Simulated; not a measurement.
**CoSi (P2_13): fixed-spin-moment curve in Python**

A script is to give a fixed-spin-moment curve; the system is CoSi (P2_13).

The COD entry's cell or inner coordinates are ideal or old and differ from later refinements, so a difference from it is no clean test against experiment.

Computed with an electronic-structure code, driven from Python. Level of theory: DFT with a functional composed in the script, plane waves, PAW.

### 1 The structure

It takes space group P2_13 (No. 198, cubic). The conventional cell has a = 4.438 Å, b = 4.438 Å, c = 4.438 Å, α = 90.00°, β = 90.00°, γ = 90.00°. Around Co (site symmetry 3) lie 7 Si at 2.28 to 2.47 Å. Si (site symmetry 3) is surrounded by 7 Co at 2.28 to 2.47 Å.

No structure file is read: the coordinates are typed or built in the script.

### 2 Script

fsm.py reads:

```python
# -*- coding: utf-8 -*-
from dataclasses import dataclass

import dft as az
import pandas as pd
from pymatgen.core import Lattice, Structure
from pymatgen.io.ase import AseAtomsAdaptor


@dataclass(frozen=True)
class Settings:
    ecut: int = 420
    kspacing: float = 0.32
    filling: str = 'gaussian'
    tolerance: float = 1e-07
    max_scf: int = 60


cfg = Settings()


def main():
    pmg_structure = Structure(
        Lattice([[4.438, 0.0, 0.0], [0.0, 4.438, 0.0], [0.0, 0.0, 4.438]]),
        ['Co', 'Co', 'Co', 'Co', 'Si', 'Si', 'Si', 'Si'],
        [
            [0.14, 0.14, 0.14],
            [0.36, 0.86, 0.64],
            [0.64, 0.36, 0.86],
            [0.86, 0.64, 0.36],
            [0.843, 0.843, 0.843],
            [0.657, 0.157, 0.343],
            [0.343, 0.657, 0.157],
            [0.157, 0.343, 0.657],
        ],
    )
    cosi = az.Crystal.from_ase(AseAtomsAdaptor.get_atoms(pmg_structure))

    calculation = (
        cosi.calculation()
        .functional(exchange='b88', correlation='lyp')
        .basis(cfg.ecut, density_ratio=4)
        .kpoints(spacing=cfg.kspacing)
        .occupations(cfg.filling, width=300 * az.meV)
        .scf(tolerance=cfg.tolerance, max_iterations=cfg.max_scf, lower_state_search='standard')
    )
    rows = []
    for total in [0.0, 3.0, 6.0, 9.0, 12.0]:
        report = calculation.spin('collinear', total=total, lock='hard').run(threads=1).report
        up, down = report['spin_fermi_energies_ev']
        rows.append((total, report['free_energy_ev'], up - down, report['absolute_magnetization_mub']))
    reference = rows[0][1]
    rows = [(m, 1000 * (e - reference), split, size) for m, e, split, size in rows]
    print(pd.DataFrame(rows, columns=['total muB', 'F - F(0) meV', 'EF up - down eV', 'absolute muB']).round(4).to_string(index=False))
    best = min(rows, key=lambda row: row[1])
    print(f'lowest at {best[0]} muB per cell, {best[1]:.1f} meV against the first point')


if __name__ == '__main__':
    main()
```

### 3 The input behind the calls

The package turns the script's settings into the engine's input (first run):

```yaml
crystal:
  lattice:
    - [4.438, 0.0, 0.0]
    - [0.0, 4.438, 0.0]
    - [0.0, 0.0, 4.438]
  atoms:
    - { symbol: Co, position: [0.14, 0.14, 0.14] }
    - { symbol: Co, position: [0.36, 0.86, 0.64] }
    - { symbol: Co, position: [0.64, 0.36, 0.86] }
    - { symbol: Co, position: [0.86, 0.64, 0.36] }
    - { symbol: Si, position: [0.843, 0.843, 0.843] }
    - { symbol: Si, position: [0.657, 0.157, 0.343] }
    - { symbol: Si, position: [0.343, 0.657, 0.157] }
    - { symbol: Si, position: [0.157, 0.343, 0.657] }
basis:
  ecutwfc: 420.0
  ecutrho_ratio: 4
kpoints:
  mp_grid:
    kspacing: 0.32
hamiltonian:
  xc:
    exchange: b88
    correlation: lyp
magnetization:
  spin_polarized: true
  initial_magnetization: 0.0
  spin_locking:
    lock_magnetization: hard
scf:
  max_iter: 60
  convergence:
    dr2_threshold: 1.0e-07
  lower_state_search: standard
  occupations:
    method: gaussian
    width: 0.3
```

### 4 Running it

Run with:

```
$ python fsm.py
```

Log:

```text
RunWarning: this spin-polarised run has no starting moment large enough to seed its density, and nothing else in its deck makes the two spin channels differ, so an SCF from that start keeps the magnetisation at zero until it first converges, unless a state found ahead of a linear-response series gives it moments (lr_reference_state). Behind a single point's SCF or a chain's scf step, and behind [...]
 total muB  F - F(0) meV  EF up - down eV  absolute muB
       0.0        0.0000           0.0000        0.0000
       3.0      755.4858           0.9497        3.1889
       6.0     3151.9800           2.1776        6.0938
       9.0     7130.2370           3.2097        9.0364
      12.0    12886.7619           4.4345       12.0017
lowest at 0.0 muB per cell, 0.0 meV against the first point
```

(Warnings from the package without file and line, shortened.)

Wall time 85 s (1 thread of Arm Neoverse V2, shared host); peak memory 0.56 GiB.

### 5 What changed from run to run

The engine's inputs for some of the other runs:

Run 3, against run 1:

```diff
@@ -27 +27 @@
-  initial_magnetization: 0.0
+  initial_magnetization: 6.0
```

Run 4, against run 1:

```diff
@@ -27 +27 @@
-  initial_magnetization: 0.0
+  initial_magnetization: 9.0
```

Run 5, against run 1:

```diff
@@ -27 +27 @@
-  initial_magnetization: 0.0
+  initial_magnetization: 12.0
```

### 6 What each run gave

From the records of these 5 runs:

```csv
run,total moment held (μB),energy from run 1 (meV/atom),moment (μB/cell),SCF cycles,CPU time (s)
1,0.0,0.00,0.00,10,22
2,3.0,94.44,3.00,12,15
3,6.0,394.00,6.00,12,16
4,9.0,891.28,9.00,11,15
5,12.0,1610.85,12.00,11,15
```

Energies are free energies F = E - TS of the smeared occupations. 

### 7 Results

| quantity | value |
| --- | --- |
| runs compared | 5 |
| range of energy | 1610.85 meV/atom |
| lowest point, total moment held (μB) | 0.0 |

What this shows: The lowest point lies at 0 μB a cell, the first of the scan; at 12 μB the energy is 12887 meV above the lowest. Reading the output:
- The free energy holds a sizeable smearing term, which stands for no physical temperature.
- Of the deposited cell: the entry's cell lengths or inner coordinates differ somewhat from later room-temperature determinations.
- Only points where the Fermi levels of the two spins meet (minima, maxima and zero moment) are free solutions; a shallow minimum can lie between the points.
